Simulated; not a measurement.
**C₇: geometry and frequencies at several levels**

The task, for C₇: geometry and frequencies at several levels.

Computed with an electronic-structure code (the levels named in each step, unless a step's input says otherwise).

**1. Starting point**

Bond lengths: C1–C2 1.274 Å, C2–C3 1.291 Å, C3–C4 1.270 Å, C4–C5 1.270 Å, C5–C6 1.291 Å, C6–C7 1.274 Å. Angles: C1–C2–C3 180.0°, C2–C3–C4 180.0°, C3–C4–C5 180.0°, C4–C5–C6 180.0°, C5–C6–C7 180.0°.

As a file:

```xyz
7

C     0.0000    0.0000   -3.8349
C     0.0000    0.0000   -2.5611
C     0.0000    0.0000   -1.2703
C     0.0000    0.0000    0.0000
C     0.0000    0.0000    1.2703
C     0.0000    0.0000    2.5611
C     0.0000    0.0000    3.8349
```

**2. A rough first relaxation, PBE-D4/def2-SVP**

The input, input.yaml:

```yaml
crystal:
  periodic: [false, false, false]
  atoms:
    - { symbol: C, position_ang: [0.0, 0.0, -3.83488] }
    - { symbol: C, position_ang: [0.0, 0.0, -2.56108] }
    - { symbol: C, position_ang: [0.0, 0.0, -1.27033] }
    - { symbol: C, position_ang: [0.0, 0.0, -1.0e-05] }
    - { symbol: C, position_ang: [0.0, 0.0, 1.27034] }
    - { symbol: C, position_ang: [0.0, 0.0, 2.56109] }
    - { symbol: C, position_ang: [0.0, 0.0, 3.83487] }
basis:
  gaussian: { orbitals: def2-SVP }
hamiltonian:
  xc: pbe
  dispersion: d4
relax:
  f_tol: 0.03
  max_steps: 200
```

Started as:

```
$ dft run input.yaml --threads 4 --pin off --max-ram 10240MiB --backend cpu --events-out ev --progress --plain --runs-dir out
```

Further steps of the session: Relaxation, r2SCAN-D4/def2-TZVPP; Frequencies, r2SCAN-D4/def2-TZVPP; Relaxation, B3LYP-D4/def2-TZVPP; Frequencies, B3LYP-D4/def2-TZVPP.

Q: Predict the outcome of this session. Wanted: C1–C2 at B3LYP-D4/def2-TZVPP; C2–C3 at B3LYP-D4/def2-TZVPP; C3–C4 at B3LYP-D4/def2-TZVPP; frequencies at B3LYP-D4/def2-TZVPP.

**Answer**, as computed:

| quantity | value |
| --- | --- |
| C1–C2 at B3LYP-D4/def2-TZVPP | 1.282 Å |
| C2–C3 at B3LYP-D4/def2-TZVPP | 1.284 Å |
| C3–C4 at B3LYP-D4/def2-TZVPP | 1.269 Å |
| frequencies at B3LYP-D4/def2-TZVPP | 74 to 2240 cm⁻¹ |

The C–C distance spreads over 0.006 Å, from B3LYP-D4/def2-TZVPP (shortest) to r2SCAN-D4/def2-TZVPP. No mode is imaginary, so the geometry is a minimum.

**Sources of the measured values.**

Infrared stretching bands of linear C₇

Linear C₇ is a chain of seven carbon atoms joined by cumulated double bonds, and two of its antisymmetric stretches, ν₄ and ν₅, absorb strongly in the infrared. In solid neon at 5 K, Fourier-transform spectra place ν₄ at 2135.08 ± 0.02 cm⁻¹ and ν₅ at 1897.31 ± 0.01 cm⁻¹, the uncertainties being 95% confidence bounds on Gaussian fits to the peaks [1]. In solid argon at 10 K, with species laser-ablated from graphite, the same modes lie at 2128.1 and 1894.3 cm⁻¹, assigned from earlier work [2].

The argon values are lower by 7.0 and 3.0 cm⁻¹, as expected of the more polarizable host, so the neon values are the better guide to the free molecule. Both sets are fundamentals, and harmonic frequencies should lie higher by some tens of cm⁻¹.

In a supersonic beam of clusters made by fragmenting C₆₀, infrared depletion spectroscopy gives band centres at 4.7 and 5.3 µm [3]. These match ν₄ and ν₅, but a step of 0.1 µm is about 40 cm⁻¹ here, too coarse to reveal the matrix shifts. A weaker band at 3.7 µm, unexplained by harmonic calculations, is attributed to a combination mode with the help of calculated overtones and combinations [3].

Sources

[1] "Production of carbon clusters $\text{C}_3$ to $\text{C}_{12}$ with a cryogenic buffer-gas beam source" (2017, arXiv:1707.03312)
[2] "Laboratory experiments on the low temperature formation of carbonaceous grains in the ISM" (2017, arXiv:1710.08445)
[3] "Infrared bands of neutral gas-phase carbon clusters in a broad spectral range" (2024, doi:10.1039/d3cp05756a)

Time and hardware: 5 timed runs behind this (inputs of 7 atoms) took 2.9 to 53 s of wall time each (median 15 s), on 4 threads of Arm Neoverse V1 or Arm Neoverse V2. Among them: B3LYP-D4/def2-TZVPP relaxation, 15 s; r2SCAN-D4/def2-TZVPP relaxation, 15 s; r2SCAN-D4/def2-TZVPP vibrational analysis, 50 s; B3LYP-D4/def2-TZVPP vibrational analysis, 53 s. Each time covers all that its run computed. The machines were shared, so the times are rough. The program was a development build.
